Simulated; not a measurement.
# Ge₂ (triplet): from Hartree-Fock to the top rungs at distance Ge1–Ge2 = 2.197 Å, cc-pVDZ

How much of the correlation energy of Ge₂ (triplet) does each wave-function method recover here?

Method: cc-pVDZ, core rule «outside noble gas», up to 28 orbitals frozen; program: unnamed code, Gaussian basis.

To be run: UHF; CCSD(T) on ROHF; CCSD(T) on UHF; BCCD(T) on ROHF; CISD; CCSDT(Q) on ROHF; CCSDT(Q) on UHF; CCSDTQ on ROHF; CCSDTQ on UHF; CASSCF and MRCISD+Q, 4 electrons in 4 orbitals; CASSCF and NEVPT2, 4 electrons in 4 orbitals; CASSCF and MRCISD+Q, 8 electrons in 8 orbitals; CASSCF and NEVPT2, 8 electrons in 8 orbitals; Full CI.

13 further runs of the same task are left out: 2 for a known fault of the program, 11 that didn't finish.

**1. What is computed**

The geometry derives from a PBE0/def2-TZVP stationary point (not a proven minimum). One bond is set to the value named and the two fragments are kept rigid. No spin-orbit coupling is included. The filled d shell of Ge may be among the frozen orbitals whatever the setting's name suggests; the logs give the count.

2 atoms, charge 0, spin multiplicity 3.

Atoms are counted from 1 here; the program's logs count them from 0.

Bond lengths: Ge1–Ge2 2.197 Å.

In the tables R marks a restricted open-shell determinant and U an unrestricted one; 'pair' is the active space of 4 electrons in 4 orbitals; 'valence' is the active space of 8 electrons in 8 orbitals; energies count from the table's Hartree-Fock row.

**2. UHF**

The input, in.yaml:

```yaml
crystal:
  periodic: [false, false, false]
  atoms:
    - {symbol: Ge, position_ang: [0.000000, 0.000000, 0.000000]}
    - {symbol: Ge, position_ang: [0.000000, 0.000000, 2.197000]}
basis:
  gaussian: {orbitals: cc-pVDZ}
magnetization: {spin_polarized: true, initial_magnetization: 2}
hamiltonian: {xc: hf}
output: {orbitals: {seedname: orbitals}}
```

Run with:

```console
dft run in.yaml --threads 1 --pin off --events-out ev --progress --plain --max-ram 3968MiB --backend cpu
```

Standard output:

```text
Functional definition: HF
  name "HF"
  cite "Fock, Z. Phys. 61, 126 (1930) doi:10.1007/BF01340294"
  parent pbe
  exchange = exact_x
  correlation = 0
658 factors; integrals over basis functions are off by at most 8.5e-4 eV
mean field evaluation 1: about -112943.5431 eV, gradient 4.4e0 eV
mean field evaluation 2: about -112943.5469 eV, gradient 4.4e0 eV
mean field evaluation 4: about -112943.8454 eV, gradient 2.9e-1 eV
mean field evaluation 8: about -112943.8477 eV, gradient 1.6e-3 eV
mean field evaluation 16: about -112943.8477 eV, gradient 8.7e-5 eV
mean field evaluation 32: about -112943.9370 eV, gradient 5.4e-6 eV
mean field evaluation 64: about -112943.8703 eV, gradient 5.2e-1 eV
mean field evaluation 96: about -112943.5914 eV, gradient 3.4e0 eV
mean field -112944.17922073 eV, -4150.6220300475 hartree, gradient 2.4e-6 eV, S^2 2.011005; 3 other end points of the search recorded, 0 dependent functions left out
reference -112944.17922073 eV, -4150.6220300475 hartree; 33, 31 occupied and 21, 23 virtual orbitals, 658 factors
Total energy: -112944.17922073 eV, -4150.6220300475 hartree
```

It took 4.6 s on 1 thread of AMD EPYC 7R13, shared host.

From the report: ⟨S²⟩ of the determinant 2.011 (pure triplet: 2.00).

**3. CCSD(T) on ROHF**

The input, in.yaml:

```yaml
crystal:
  periodic: [false, false, false]
  atoms:
    - {symbol: Ge, position_ang: [0.000000, 0.000000, 0.000000]}
    - {symbol: Ge, position_ang: [0.000000, 0.000000, 2.197000]}
basis:
  gaussian: {orbitals: cc-pVDZ}
magnetization: {spin_polarized: false, initial_magnetization: 2}
correlation: {method: ccsd_t, electrons: outside_noble_gas}
output: {forces: true}
```

Launched as before.

Standard output, cut to the lines that bear on the results:

```text
Functional definition: HF
  name "HF"
  cite "Fock, Z. Phys. 61, 126 (1930) doi:10.1007/BF01340294"
  parent pbe
[...]
658 factors; integrals over basis functions are off by at most 8.5e-4 eV
[...]
mean field -112944.09884366 eV, -4150.6190762447 hartree, gradient 1.0e-6 eV, S^2 2.000000; 11 other end points of the search recorded, 0 dependent functions left out
[...]
determinant -112944.09884366 eV, -4150.6190762447 hartree, with singles and doubles -112948.01944190 eV, -4150.7631555725 hartree
determinant -112943.70703979 eV, -4150.6046777180 hartree, with singles and doubles -112948.10182419 eV, -4150.7661830657 hartree
determinant -112941.29357706 eV, -4150.5159845987 hartree, with singles and doubles -112945.05494504 eV, -4150.6542123224 hartree
determinant -112940.79488493 eV, -4150.4976580008 hartree, with singles and doubles -112945.32846707 eV, -4150.6642640716 hartree
[...]
determinant -112943.70703979 eV, -4150.6046777180 hartree, with singles and doubles -112948.10184111 eV, -4150.7661836875 hartree
28 core orbitals not correlated: weight in the atoms' cores, before any rotation towards them, 0.999 or more for the frozen orbitals, at most 0.001 for the correlated occupied ones
reference -112943.70703979 eV, -4150.6046777180 hartree; 5, 3 occupied and 21, 23 virtual orbitals, 658 factors
second order -3.75653367 eV of doubles, -0.07544001 eV of singles
cycle   1  -4.39480169 eV  change   -3.7e-7 eV  update   1.0e-6
cycle   2  -4.39480308 eV  change   -1.4e-6 eV  update   5.2e-7
perturbative correction -0.25124118 eV, -0.0092329430 hartree
[...]
Total energy: -112948.35308405 eV, -4150.7754166953 hartree
Atom 0 at     0.000000     0.000000     0.000000 Å, force    -0.000000     0.000000    -2.097275 eV/Å
Atom 1 at     0.000000     0.000000     2.197000 Å, force     0.000000     0.000000     2.097275 eV/Å
Dipole moment:     0.000000     0.000000    -0.000000 e Å
```

It took 15 s on 1 thread of AMD EPYC 7R13, shared host.

From the report: correlation -4.6460 eV; T1 0.022; largest double amplitude 0.14.

**4. CCSD(T) on UHF**

in.yaml, as its differences from that of step 3:

```diff
@@ -7,3 +7,3 @@
   gaussian: {orbitals: cc-pVDZ}
-magnetization: {spin_polarized: false, initial_magnetization: 2}
+magnetization: {spin_polarized: true, initial_magnetization: 2}
 correlation: {method: ccsd_t, electrons: outside_noble_gas}
```

Same command.

Standard output, cut to the lines that bear on the results:

```text
Functional definition: HF
  name "HF"
  cite "Fock, Z. Phys. 61, 126 (1930) doi:10.1007/BF01340294"
  parent pbe
[...]
658 factors; integrals over basis functions are off by at most 8.5e-4 eV
[...]
mean field -112944.17922073 eV, -4150.6220300475 hartree, gradient 1.4e-6 eV, S^2 2.011005; 18 other end points of the search recorded, 0 dependent functions left out
determinant -112944.17922073 eV, -4150.6220300475 hartree, with singles and doubles -112948.02696664 eV, -4150.7634321017 hartree
determinant -112943.93704597 eV, -4150.6131302893 hartree, with singles and doubles -112948.09073045 eV, -4150.7657753785 hartree
determinant -112943.84765847 eV, -4150.6098453592 hartree, with singles and doubles -112948.11813740 eV, -4150.7667825653 hartree
determinant -112942.44355511 eV, -4150.5582455124 hartree, with singles and doubles -112945.90807535 eV, -4150.6855642828 hartree
[...]
determinant -112943.84765847 eV, -4150.6098453592 hartree, with singles and doubles -112948.11809969 eV, -4150.7667811795 hartree
28 core orbitals not correlated: weight in the atoms' cores, before any rotation towards them, 0.999 or more for the frozen orbitals, at most 0.001 for the correlated occupied ones
reference -112943.84765847 eV, -4150.6098453592 hartree; 5, 3 occupied and 21, 23 virtual orbitals, 658 factors
second order -3.62885670 eV of doubles, -0.00000000 eV of singles
cycle   1  -4.27044219 eV  change   -9.7e-7 eV  update   1.9e-6
cycle   2  -4.27044338 eV  change   -1.2e-6 eV  update   7.2e-7
perturbative correction -0.24239118 eV, -0.0089077114 hartree
[...]
Total energy: -112948.36049302 eV, -4150.7756889701 hartree
Atom 0 at     0.000000     0.000000     0.000000 Å, force     0.000000    -0.000000    -2.092894 eV/Å
Atom 1 at     0.000000     0.000000     2.197000 Å, force    -0.000000    -0.000000     2.092894 eV/Å
Dipole moment:     0.000000     0.000000    -0.000000 e Å
```

It took 18 s on 1 thread of AMD EPYC 7R13, shared host.

From the report: ⟨S²⟩ of the determinant 2.019 (pure triplet: 2.00); correlation -4.5128 eV; T1 0.020; largest double amplitude 0.15.

**5. BCCD(T) on ROHF**

The input, in.yaml:

```yaml
crystal:
  periodic: [false, false, false]
  atoms:
    - {symbol: Ge, position_ang: [0.000000, 0.000000, 0.000000]}
    - {symbol: Ge, position_ang: [0.000000, 0.000000, 2.197000]}
basis:
  gaussian: {orbitals: cc-pVDZ}
magnetization: {spin_polarized: false, initial_magnetization: 2}
correlation: {method: bccd_t, electrons: outside_noble_gas}
```

The command is unchanged.

Standard output, cut to the lines that bear on the results:

```text
Functional definition: HF
  name "HF"
  cite "Fock, Z. Phys. 61, 126 (1930) doi:10.1007/BF01340294"
  parent pbe
[...]
658 factors; integrals over basis functions are off by at most 8.5e-4 eV
[...]
mean field -112944.09884366 eV, -4150.6190762447 hartree, gradient 1.0e-6 eV, S^2 2.000000; 11 other end points of the search recorded, 0 dependent functions left out
[...]
determinant -112944.09884366 eV, -4150.6190762447 hartree, with singles and doubles -112948.01944190 eV, -4150.7631555725 hartree
determinant -112943.70703979 eV, -4150.6046777180 hartree, with singles and doubles -112948.10182419 eV, -4150.7661830657 hartree
determinant -112941.29357706 eV, -4150.5159845987 hartree, with singles and doubles -112945.05494504 eV, -4150.6542123224 hartree
determinant -112940.79488493 eV, -4150.4976580008 hartree, with singles and doubles -112945.32846707 eV, -4150.6642640716 hartree
determinant -112940.67441918 eV, -4150.4932309662 hartree, with singles and doubles -112944.78150145 eV, -4150.6441634556 hartree
determinant -112944.09884366 eV, -4150.6190762447 hartree, with singles and doubles -112948.01940805 eV, -4150.7631543285 hartree
determinant -112943.70703979 eV, -4150.6046777180 hartree, with singles and doubles -112948.10184111 eV, -4150.7661836875 hartree
28 core orbitals not correlated: weight in the atoms' cores, before any rotation towards them, 0.999 or more for the frozen orbitals, at most 0.001 for the correlated occupied ones
reference -112943.70703979 eV, -4150.6046777180 hartree; 5, 3 occupied and 21, 23 virtual orbitals, 658 factors
second order -3.75653367 eV of doubles, -0.07544001 eV of singles
cycle   1  -4.38577685 eV  change    9.0e-3 eV  update   4.2e-3
[...]
cycle   7  -4.38623724 eV  change    1.2e-6 eV  update   6.8e-6
perturbative correction -0.25886575 eV, -0.0095131410 hartree
Total energy: -112948.35214279 eV, -4150.7753821046 hartree
```

It took 14 s on 1 thread of AMD EPYC 7R13, shared host.

From the report: correlation -4.6451 eV; largest double amplitude 0.14.

**6. CISD**

in.yaml, as its differences from that of step 5:

```diff
@@ -8,2 +8,2 @@
 magnetization: {spin_polarized: false, initial_magnetization: 2}
-correlation: {method: bccd_t, electrons: outside_noble_gas}
+correlation: {active_space: {ras: {orbitals: [3, 2, 21], electrons: 8, max_holes: 2, max_particles: 2}, fixed_orbitals: true}}
```

Launched as before.

Standard output:

```text
Functional definition: HF
  name "HF"
  cite "Fock, Z. Phys. 61, 126 (1930) doi:10.1007/BF01340294"
  parent pbe
  exchange = exact_x
  correlation = 0
658 factors; integrals over basis functions are off by at most 8.5e-4 eV
mean field evaluation 1: about -112943.5305 eV, gradient 4.1e0 eV
mean field evaluation 2: about -112943.5338 eV, gradient 4.1e0 eV
mean field evaluation 4: about -112943.7060 eV, gradient 3.4e-1 eV
mean field evaluation 8: about -112943.7070 eV, gradient 2.2e-6 eV
mean field evaluation 16: about -112944.0925 eV, gradient 1.9e-1 eV
mean field evaluation 32: about -112944.0958 eV, gradient 2.1e-1 eV
mean field -112944.09884366 eV, -4150.6190762447 hartree, gradient 1.0e-6 eV, S^2 2.000000; 7 other end points of the search recorded, 0 dependent functions left out
reference -112944.09884366 eV, -4150.6190762447 hartree; 33, 31 occupied and 21, 23 virtual orbitals, 658 factors
state -112947.78789306 eV, -4150.7546463096 hartree
Total energy: -112947.78789306 eV, -4150.7546463096 hartree
```

Wall time 3.8 s (1 thread of AMD EPYC 7R13, shared host).

From the report: 4,776 determinants.

**7. CCSDT(Q) on ROHF**

in.yaml, as its differences from that of step 6:

```diff
@@ -8,2 +8,2 @@
 magnetization: {spin_polarized: false, initial_magnetization: 2}
-correlation: {active_space: {ras: {orbitals: [3, 2, 21], electrons: 8, max_holes: 2, max_particles: 2}, fixed_orbitals: true}}
+correlation: {method: ccsdt_q, electrons: outside_noble_gas}
```

Launched as before.

Standard output, cut to the lines that bear on the results:

```text
Functional definition: HF
  name "HF"
  cite "Fock, Z. Phys. 61, 126 (1930) doi:10.1007/BF01340294"
  parent pbe
[...]
1058 factors; integrals over basis functions are off by at most 1.5e-7 eV
[...]
mean field -112944.09894854 eV, -4150.6190800990 hartree, gradient 5.3e-7 eV, S^2 2.000000; 11 other end points of the search recorded, 0 dependent functions left out
[...]
determinant -112944.09894854 eV, -4150.6190800990 hartree, with singles and doubles -112948.01954538 eV, -4150.7631593752 hartree
determinant -112943.70714524 eV, -4150.6046815932 hartree, with singles and doubles -112948.10192333 eV, -4150.7661867091 hartree
determinant -112941.29367406 eV, -4150.5159881633 hartree, with singles and doubles -112945.05505149 eV, -4150.6542162344 hartree
determinant -112940.79498282 eV, -4150.4976615984 hartree, with singles and doubles -112945.32857265 eV, -4150.6642679515 hartree
determinant -112940.67452542 eV, -4150.4932348705 hartree, with singles and doubles -112944.77787699 eV, -4150.6440302594 hartree
determinant -112944.09894854 eV, -4150.6190800990 hartree, with singles and doubles -112948.01951133 eV, -4150.7631581239 hartree
determinant -112943.70714524 eV, -4150.6046815932 hartree, with singles and doubles -112948.10194048 eV, -4150.7661873392 hartree
28 core orbitals not correlated: weight in the atoms' cores, before any rotation towards them, 0.999 or more for the frozen orbitals, at most 0.001 for the correlated occupied ones
reference -112943.70714524 eV, -4150.6046815932 hartree; 5, 3 occupied and 21, 23 virtual orbitals, 1058 factors
second order -3.75653053 eV of doubles, -0.07544006 eV of singles
cycle   1  -4.16777765 eV  change   -3.3e-1 eV  update   9.6e-2
[...]
cycle  16  -4.67994403 eV  change   -1.7e-7 eV  update   4.8e-7
perturbative correction -0.02487049 eV, -0.0009139736 hartree
Total energy: -112948.41195975 eV, -4150.7775803376 hartree
```

Wall time 19 s (1 thread of AMD EPYC 7R13, shared host).

From the report: correlation -4.7048 eV; T1 0.022; largest double amplitude 0.17.

**8. CCSDT(Q) on UHF**

in.yaml, as its differences from that of step 7:

```diff
@@ -7,3 +7,3 @@
   gaussian: {orbitals: cc-pVDZ}
-magnetization: {spin_polarized: false, initial_magnetization: 2}
+magnetization: {spin_polarized: true, initial_magnetization: 2}
 correlation: {method: ccsdt_q, electrons: outside_noble_gas}
```

The command is unchanged.

Standard output, cut to the lines that bear on the results:

```text
Functional definition: HF
  name "HF"
  cite "Fock, Z. Phys. 61, 126 (1930) doi:10.1007/BF01340294"
  parent pbe
[...]
1058 factors; integrals over basis functions are off by at most 1.5e-7 eV
[...]
mean field -112944.17932600 eV, -4150.6220339163 hartree, gradient 2.9e-7 eV, S^2 2.011005; 18 other end points of the search recorded, 0 dependent functions left out
determinant -112944.17932600 eV, -4150.6220339163 hartree, with singles and doubles -112948.02707002 eV, -4150.7634359008 hartree
determinant -112943.93715132 eV, -4150.6131341608 hartree, with singles and doubles -112948.09083052 eV, -4150.7657790558 hartree
determinant -112943.84776421 eV, -4150.6098492452 hartree, with singles and doubles -112948.11823768 eV, -4150.7667862504 hartree
determinant -112942.44365797 eV, -4150.5582492926 hartree, with singles and doubles -112945.90818094 eV, -4150.6855681635 hartree
[...]
determinant -112944.17932600 eV, -4150.6220339163 hartree, with singles and doubles -112948.02700958 eV, -4150.7634336797 hartree
determinant -112943.93715132 eV, -4150.6131341608 hartree, with singles and doubles -112948.09875118 eV, -4150.7660701349 hartree
determinant -112943.84776421 eV, -4150.6098492452 hartree, with singles and doubles -112948.11820008 eV, -4150.7667848687 hartree
28 core orbitals not correlated: weight in the atoms' cores, before any rotation towards them, 0.999 or more for the frozen orbitals, at most 0.001 for the correlated occupied ones
reference -112943.84776421 eV, -4150.6098492452 hartree; 5, 3 occupied and 21, 23 virtual orbitals, 1058 factors
second order -3.62885363 eV of doubles, -0.00000000 eV of singles
cycle   1  -4.03059040 eV  change   -4.0e-1 eV  update   9.6e-2
[...]
cycle  16  -4.54827675 eV  change   -9.3e-8 eV  update   3.9e-7
perturbative correction -0.02376353 eV, -0.0008732937 hartree
Total energy: -112948.41980449 eV, -4150.7778686264 hartree
```

Wall time 23 s (1 thread of AMD EPYC 7R13, shared host); peak memory 0.25 GiB.

From the report: ⟨S²⟩ of the determinant 2.019 (pure triplet: 2.00); correlation -4.5720 eV; T1 0.020; largest double amplitude 0.17.

**9. CCSDTQ on ROHF**

The input, in.yaml:

```yaml
crystal:
  periodic: [false, false, false]
  atoms:
    - {symbol: Ge, position_ang: [0.000000, 0.000000, 0.000000]}
    - {symbol: Ge, position_ang: [0.000000, 0.000000, 2.197000]}
basis:
  gaussian: {orbitals: cc-pVDZ}
magnetization: {spin_polarized: false, initial_magnetization: 2}
correlation: {method: ccsdtq, electrons: outside_noble_gas}
```

Run with:

```console
dft run in.yaml --threads 2 --pin off --events-out ev --progress --plain --max-ram 23808MiB --backend cuda --devices 0, --max-vram 18GiB
```

Standard output, cut to the lines that bear on the results:

```text
Functional definition: HF
  name "HF"
  cite "Fock, Z. Phys. 61, 126 (1930) doi:10.1007/BF01340294"
  parent pbe
[...]
1058 factors; integrals over basis functions are off by at most 1.5e-7 eV
[...]
mean field -112944.09894854 eV, -4150.6190800990 hartree, gradient 5.7e-7 eV, S^2 2.000000; 13 other end points of the search recorded, 0 dependent functions left out
[...]
determinant -112944.09894854 eV, -4150.6190800990 hartree, with singles and doubles -112948.01954364 eV, -4150.7631593114 hartree
determinant -112943.70714524 eV, -4150.6046815932 hartree, with singles and doubles -112948.10192306 eV, -4150.7661866994 hartree
determinant -112941.29367406 eV, -4150.5159881633 hartree, with singles and doubles -112945.05504982 eV, -4150.6542161731 hartree
determinant -112940.79498282 eV, -4150.4976615984 hartree, with singles and doubles -112945.32856911 eV, -4150.6642678213 hartree
determinant -112940.67452546 eV, -4150.4932348718 hartree, with singles and doubles -112944.76931924 eV, -4150.6437157679 hartree
determinant -112944.09894854 eV, -4150.6190800990 hartree, with singles and doubles -112948.01950974 eV, -4150.7631580654 hartree
determinant -112943.70714524 eV, -4150.6046815932 hartree, with singles and doubles -112948.10193970 eV, -4150.7661873107 hartree
28 core orbitals not correlated: weight in the atoms' cores, before any rotation towards them, 0.999 or more for the frozen orbitals, at most 0.001 for the correlated occupied ones
reference -112943.70714524 eV, -4150.6046815932 hartree; 5, 3 occupied and 21, 23 virtual orbitals, 1058 factors
second order -3.75653053 eV of doubles, -0.07544006 eV of singles
cycle   1  -4.16777910 eV  change   -3.3e-1 eV  update   9.6e-2
[...]
cycle  19  -4.70626152 eV  change    2.1e-7 eV  update   6.1e-7
Total energy: -112948.41340676 eV, -4150.7776335142 hartree
```

Wall time 13 s (1 × H100 (card shared with other runs) with 2 threads of AMD EPYC 7R13, shared host); peak host memory 0.86 GiB.

From the report: correlation -4.7063 eV; T1 0.022; largest double amplitude 0.17.

**10. CCSDTQ on UHF**

in.yaml, as its differences from that of step 9:

```diff
@@ -7,3 +7,3 @@
   gaussian: {orbitals: cc-pVDZ}
-magnetization: {spin_polarized: false, initial_magnetization: 2}
+magnetization: {spin_polarized: true, initial_magnetization: 2}
 correlation: {method: ccsdtq, electrons: outside_noble_gas}
```

The command is unchanged.

Standard output, cut to the lines that bear on the results:

```text
Functional definition: HF
  name "HF"
  cite "Fock, Z. Phys. 61, 126 (1930) doi:10.1007/BF01340294"
  parent pbe
[...]
1058 factors; integrals over basis functions are off by at most 1.5e-7 eV
[...]
mean field -112944.17932600 eV, -4150.6220339163 hartree, gradient 3.3e-7 eV, S^2 2.011005; 18 other end points of the search recorded, 0 dependent functions left out
determinant -112944.17932600 eV, -4150.6220339163 hartree, with singles and doubles -112948.02706830 eV, -4150.7634358375 hartree
determinant -112943.93715132 eV, -4150.6131341608 hartree, with singles and doubles -112948.09082770 eV, -4150.7657789524 hartree
determinant -112943.84776421 eV, -4150.6098492452 hartree, with singles and doubles -112948.11823621 eV, -4150.7667861964 hartree
determinant -112942.44365797 eV, -4150.5582492926 hartree, with singles and doubles -112945.90817842 eV, -4150.6855680707 hartree
[...]
determinant -112940.92391973 eV, -4150.5023999423 hartree, with singles and doubles -112944.80081845 eV, -4150.6448733423 hartree
determinant -112944.17932600 eV, -4150.6220339163 hartree, with singles and doubles -112948.02700760 eV, -4150.7634336070 hartree
determinant -112943.93715132 eV, -4150.6131341608 hartree, with singles and doubles -112948.09874896 eV, -4150.7660700531 hartree
determinant -112943.84776421 eV, -4150.6098492452 hartree, with singles and doubles -112948.11819838 eV, -4150.7667848063 hartree
28 core orbitals not correlated: weight in the atoms' cores, before any rotation towards them, 0.999 or more for the frozen orbitals, at most 0.001 for the correlated occupied ones
reference -112943.84776421 eV, -4150.6098492452 hartree; 5, 3 occupied and 21, 23 virtual orbitals, 1058 factors
second order -3.62885363 eV of doubles, -0.00000000 eV of singles
cycle   1  -4.03059183 eV  change   -4.0e-1 eV  update   9.7e-2
[...]
cycle  19  -4.57323068 eV  change    1.2e-7 eV  update   7.0e-7
Total energy: -112948.42099489 eV, -4150.7779123729 hartree
```

It took 14 s on 1 × H100 (card shared with other runs) with 2 threads of AMD EPYC 7R13, shared host; peak host memory 0.87 GiB.

From the report: ⟨S²⟩ of the determinant 2.019 (pure triplet: 2.00); correlation -4.5732 eV; T1 0.020; largest double amplitude 0.17.

[end of part 1 of 2]
